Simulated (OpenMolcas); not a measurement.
# Fe²⁺ among point charges: CASSCF and CASPT2 levels and susceptibility, part 2 of 2

Aim: the splitting of the states of Fe²⁺ in the field of 6 point charges, its lowest levels with spin-orbit coupling and its magnetic susceptibility.

OpenMolcas 26.06; ANO-RCC-VDZP, DKH2, active space 6 electrons in 5 orbitals (3d), orbitals: per spin and parity. Surroundings: 6 point charges of -2 e arranged as an octahedron (Oh), 2.17 Å from the ion.

### 7 CASPT2: IPEA 0.25, imaginary shift 0.1 (closed shells correlated: 3s 3p)

Input file a.inp:

```
>>> COPY JOB001 $Project.JobIph
&CASPT2
Multistate=5 1 2 3 4 5
NoMult
Frozen=2 3
IPEA=0.25
Imaginary=0.1
MaxIter=60
WThr=0.0 0.3 0.05
PrWF=0.5
NoMix
>>> COPY JOB002 $Project.JobIph
&CASPT2
Multistate=45 1 2 3 4 5 6 7 8 9 10 11 12 13 14 15 16 17 18 19 20 21 22
23 24 25 26 27 28 29 30 31 32 33 34 35 36 37 38 39 40 41 42 43 44 45
NoMult
Frozen=2 3
IPEA=0.25
Imaginary=0.1
MaxIter=60
WThr=0.0 0.3 0.05
PrWF=0.5
NoMix
>>> COPY JOB003 $Project.JobIph
&CASPT2
Multistate=50 1 2 3 4 5 6 7 8 9 10 11 12 13 14 15 16 17 18 19 20 21 22
23 24 25 26 27 28 29 30 31 32 33 34 35 36 37 38 39 40 41 42 43 44 45 46
47 48 49 50
NoMult
Frozen=2 3
IPEA=0.25
Imaginary=0.1
MaxIter=60
WThr=0.0 0.3 0.05
PrWF=0.5
NoMix
```

The run is started by

```
$ OMP_NUM_THREADS=1 MOLCAS_MEM=1689 MOLCAS_PROJECT=a pymolcas a.inp > a.log
```

Standard output:

```text
Orbital specifications:
      -----------------------

      Symmetry species                           1   2
                                                ag  au
      Frozen orbitals                            2   3
      Inactive orbitals                          1   3
      Active orbitals                            5   0
      Secondary orbitals                         7  13
      Deleted orbitals                           0   0
      Number of basis functions                 15  19
Type of calculation                        SS-CASPT2
      Fock operator                              state-specific
      IPEA shift                                 0.25
      Real shift                                 0.00
      Imaginary shift                            0.10
      The input orbitals will be transformed to quasi-canonical
Reference energy:       -1276.3825646447
      E2 (Non-variational):      -0.3403371340
      Shift correction:          -0.0001603409
      E2 (Variational):          -0.3404974749
      Total energy:           -1276.7230621196
      Residual norm:              0.0000005182
      Reference weight:           0.94076
      Contributions to the CASPT2 correlation energy
      Active & Virtual Only:         -0.1110523659
      One Inactive Excited:          -0.1575941840
      Two Inactive Excited:          -0.0716905841
Reference energy:       -1276.3825646447
      E2 (Non-variational):      -0.3403375516
      Shift correction:          -0.0001603354
      E2 (Variational):          -0.3404978871
      Total energy:           -1276.7230625318
      Residual norm:              0.0000009319
      Reference weight:           0.94076
      Contributions to the CASPT2 correlation energy
      Active & Virtual Only:         -0.1110526687
      One Inactive Excited:          -0.1575942925
      Two Inactive Excited:          -0.0716905905
::    CASPT2 Root  1     Total energy:  -1276.72306212
::    CASPT2 Root  2     Total energy:  -1276.72306253
::    CASPT2 Root  3     Total energy:  -1276.72305734
::    CASPT2 Root  4     Total energy:  -1276.69670055
::    CASPT2 Root  5     Total energy:  -1276.69670355
Orbital specifications:
      -----------------------

      Symmetry species                           1   2
                                                ag  au
      Frozen orbitals                            2   3
      Inactive orbitals                          1   3
      Active orbitals                            5   0
      Secondary orbitals                         7  13
      Deleted orbitals                           0   0
      Number of basis functions                 15  19
Type of calculation                        SS-CASPT2
      Fock operator                              state-specific
      IPEA shift                                 0.25
      Real shift                                 0.00
      Imaginary shift                            0.10
      The input orbitals will be transformed to quasi-canonical
Reference energy:       -1276.2893563187
      E2 (Non-variational):      -0.3464941948
      Shift correction:          -0.0001551973
      E2 (Variational):          -0.3466493921
      Total energy:           -1276.6360057109
      Residual norm:              0.0000004089
      Reference weight:           0.94074
      Contributions to the CASPT2 correlation energy
      Active & Virtual Only:         -0.1127645120
      One Inactive Excited:          -0.1629403419
      Two Inactive Excited:          -0.0707893409
Reference energy:       -1276.2893563187
      E2 (Non-variational):      -0.3464879053
      Shift correction:          -0.0001551900
      E2 (Variational):          -0.3466430953
      Total energy:           -1276.6359994140
      Residual norm:              0.0000004090
      Reference weight:           0.94074
      Contributions to the CASPT2 correlation energy
      Active & Virtual Only:         -0.1127639173
      One Inactive Excited:          -0.1629345908
      Two Inactive Excited:          -0.0707893972
::    CASPT2 Root  1     Total energy:  -1276.63600571
::    CASPT2 Root  2     Total energy:  -1276.63599941
::    CASPT2 Root  3     Total energy:  -1276.63599675
::    CASPT2 Root  4     Total energy:  -1276.63122192
::    CASPT2 Root  5     Total energy:  -1276.62961567
::    CASPT2 Root  6     Total energy:  -1276.62961653
::    CASPT2 Root  7     Total energy:  -1276.62400332
::    CASPT2 Root  8     Total energy:  -1276.62492212
::    CASPT2 Root  9     Total energy:  -1276.62492050
::    CASPT2 Root 10     Total energy:  -1276.61565222
::    CASPT2 Root 11     Total energy:  -1276.61523557
::    CASPT2 Root 12     Total energy:  -1276.61982565
::    CASPT2 Root 13     Total energy:  -1276.61982813
::    CASPT2 Root 14     Total energy:  -1276.61871117
::    CASPT2 Root 15     Total energy:  -1276.61407059
::    CASPT2 Root 16     Total energy:  -1276.61398249
::    CASPT2 Root 17     Total energy:  -1276.61397952
::    CASPT2 Root 18     Total energy:  -1276.60718113
::    CASPT2 Root 19     Total energy:  -1276.60060701
::    CASPT2 Root 20     Total energy:  -1276.60013785
::    CASPT2 Root 21     Total energy:  -1276.60013784
::    CASPT2 Root 22     Total energy:  -1276.60436750
::    CASPT2 Root 23     Total energy:  -1276.60437379
::    CASPT2 Root 24     Total energy:  -1276.60472052
::    CASPT2 Root 25     Total energy:  -1276.59266150
::    CASPT2 Root 26     Total energy:  -1276.59291771
::    CASPT2 Root 27     Total energy:  -1276.58462565
::    CASPT2 Root 28     Total energy:  -1276.57520722
::    CASPT2 Root 29     Total energy:  -1276.57520722
::    CASPT2 Root 30     Total energy:  -1276.57515399
Orbital specifications:
      -----------------------

      Symmetry species                           1   2
                                                ag  au
      Frozen orbitals                            2   3
      Inactive orbitals                          1   3
      Active orbitals                            5   0
      Secondary orbitals                         7  13
      Deleted orbitals                           0   0
      Number of basis functions                 15  19
Type of calculation                        SS-CASPT2
      Fock operator                              state-specific
      IPEA shift                                 0.25
      Real shift                                 0.00
      Imaginary shift                            0.10
      The input orbitals will be transformed to quasi-canonical
Reference energy:       -1276.2527335815
      E2 (Non-variational):      -0.3449569550
      Shift correction:          -0.0001423246
      E2 (Variational):          -0.3450992796
      Total energy:           -1276.5978328612
      Residual norm:              0.0000001148
      Reference weight:           0.94280
      Contributions to the CASPT2 correlation energy
      Active & Virtual Only:         -0.1126827014
      One Inactive Excited:          -0.1611989402
      Two Inactive Excited:          -0.0710753134
Reference energy:       -1276.2423749224
      E2 (Non-variational):      -0.3470855317
      Shift correction:          -0.0001515983
      E2 (Variational):          -0.3472371300
      Total energy:           -1276.5896120523
      Residual norm:              0.0000004412
      Reference weight:           0.94104
      Contributions to the CASPT2 correlation energy
      Active & Virtual Only:         -0.1121411043
      One Inactive Excited:          -0.1664964068
      Two Inactive Excited:          -0.0684480206
::    CASPT2 Root  1     Total energy:  -1276.59783286
::    CASPT2 Root  2     Total energy:  -1276.58961205
::    CASPT2 Root  3     Total energy:  -1276.59192999
::    CASPT2 Root  4     Total energy:  -1276.59247183
::    CASPT2 Root  5     Total energy:  -1276.58075389
::    CASPT2 Root  6     Total energy:  -1276.58069965
::    CASPT2 Root  7     Total energy:  -1276.58060448
::    CASPT2 Root  8     Total energy:  -1276.57436512
::    CASPT2 Root  9     Total energy:  -1276.57381497
::    CASPT2 Root 10     Total energy:  -1276.57502622
::    CASPT2 Root 11     Total energy:  -1276.56452087
::    CASPT2 Root 12     Total energy:  -1276.56552530
::    CASPT2 Root 13     Total energy:  -1276.56571424
::    CASPT2 Root 14     Total energy:  -1276.56574073
::    CASPT2 Root 15     Total energy:  -1276.56722954
::    CASPT2 Root 16     Total energy:  -1276.56719137
::    CASPT2 Root 17     Total energy:  -1276.56685386
::    CASPT2 Root 18     Total energy:  -1276.55339368
::    CASPT2 Root 19     Total energy:  -1276.55349181
::    CASPT2 Root 20     Total energy:  -1276.54919748
::    CASPT2 Root 21     Total energy:  -1276.54915315
::    CASPT2 Root 22     Total energy:  -1276.54954715
::    CASPT2 Root 23     Total energy:  -1276.54158435
::    CASPT2 Root 24     Total energy:  -1276.55418930
::    CASPT2 Root 25     Total energy:  -1276.55417306
::    CASPT2 Root 26     Total energy:  -1276.55419518
::    CASPT2 Root 27     Total energy:  -1276.53112502
::    CASPT2 Root 28     Total energy:  -1276.53111636
::    CASPT2 Root 29     Total energy:  -1276.51552761
::    CASPT2 Root 30     Total energy:  -1276.50813178
```

Time for this run: 20 s (1 thread of AMD EPYC, shared host).

SS-CASPT2: lowest energy less the reference's lowest, -0.3405 hartree; reference weights 0.928 to 0.943.

Spin-free states, with their symmetry labels:

| state | degeneracy | E (cm-1) | free-ion L (%) |
| --- | --- | --- | --- |
| 5T2 | 3 | 0 | D (100) |
| 5E | 2 | 5785 | D (100) |
| 3T1 | 3 | 19107 | H (72) |
| 3T2 | 3 | 20391 | H (86) |
| 3T1 | 3 | 21606 | H (65) |
| 3T1 | 3 | 22739 | P (65) |
| 3E | 2 | 23619 | H (88) |
| 3T2 | 3 | 23934 | G (58) |
| 3A2 | 1 | 25433 | F (100) |
| 3T2 | 3 | 26024 | F (57) |
| 3T1 | 3 | 26944 | F (41) |
| 1A1 | 1 | 27484 | I (53) |
| 3E | 2 | 28591 | G (86) |
| 1T1 | 3 | 28910 | I (70) |
| 3A1 | 1 | 30383 | G (100) |
| 1T2 | 3 | 31248 | I (96) |
| 3T1 | 3 | 32454 | G (59) |
| 1A1 | 1 | 32490 | I (45) |
| 1E | 2 | 32695 | G (65) |
| 3T2 | 3 | 33145 | D (97) |
| 1T1 | 3 | 34231 | G (70) |
| 1T2 | 3 | 34545 | I (82) |
| 1A2 | 1 | 34795 | I (99) |
| 3E | 2 | 35986 | D (96) |

With spin-orbit coupling:

```tsv
E (cm-1)	Degeneracy	Label	2S+1
0	3	T2	5
190	2	E	5
210	3	T1	5
470	1	A1	5
510	3	T1	5
530	3	T2	5
6110	1	A2	5
6120	3	T2	5
6130	2	E	5
6130	3	T1	5
6140	1	A1	5
19230	2	E	3
19260	3	T2	3
19550	1	A1	3
19570	3	T1	3
20580	1	A2	3
20650	3	T2	3
20730	3	T1	3
20790	2	E	3
21830	2	E	3
21860	3	T1	3
21880	3	T2	3
21930	1	A1	3
22740	2	E	3
```

Powder χT (cm³ K/mol): 3.20 at 2 K, 3.24 at 5 K, 3.30 at 10 K, 3.42 at 20 K, 3.77 at 50 K, 4.15 at 100 K, 4.26 at 150 K, 4.27 at 200 K, 4.23 at 250 K, 4.17 at 300 K.

### 8 The methods side by side

A. CASSCF
B. SS-CASPT2, IPEA 0.25, imaginary shift 0.1 (closed shells correlated: 3s 3p)

| method | ground state | first state of that spin (cm-1) | first gap with spin-orbit (cm-1) | χT at 300 K |
| --- | --- | --- | --- | --- |
| A | 5T2 | 5E 4672 | 187.3 | 4.22 |
| B | 5T2 | 5E 5785 | 191.1 | 4.17 |

### 9 Summary of results

The summary covers parts 1 to 2.

| quantity | value |
| --- | --- |
| method | SS-CASPT2, IPEA 0.25, imaginary shift 0.1 (closed shells correlated: 3s 3p) |
| spin-free ground state | 5T2, 3-fold in its orbital part |
| first state of the same spin within the active space | 5E at 5790 cm⁻¹ |
| lowest level | 3-fold T2 |
| next level | 191.1 cm⁻¹ |
| χT at 300 K | 4.17 cm³ K/mol |
| effective moment at 300 K | 5.78 μB |

Cost by method:

| method | time of its own steps | time with the reference |
| --- | --- | --- |
| A. CASSCF | 76 s | 76 s |
| B. SS-CASPT2, IPEA 0.25, imaginary shift 0.1, +3s 3p | 20 s | 96 s |

Times are of one thread on a shared host.

**Reading.** The spin-free ground state (5T2) comes to 100 % from free-ion D terms and keeps the highest spin of the shell. χT at 300 K is 4.17, against 3.01 cm³ K/mol for the spin alone, so orbital moment adds to it. An active space of the d shell alone favours high spin; real ions in strong fields can be low spin. CASPT2 does not keep the components of a term degenerate, and the means are used. The field of point charges can differ much from that of real complexes. With metal d orbitals alone active, the gaps between spin states are rough; where two lie within a few thousand cm-1, their order is open. This is an electrostatic model: the charges have no orbitals.
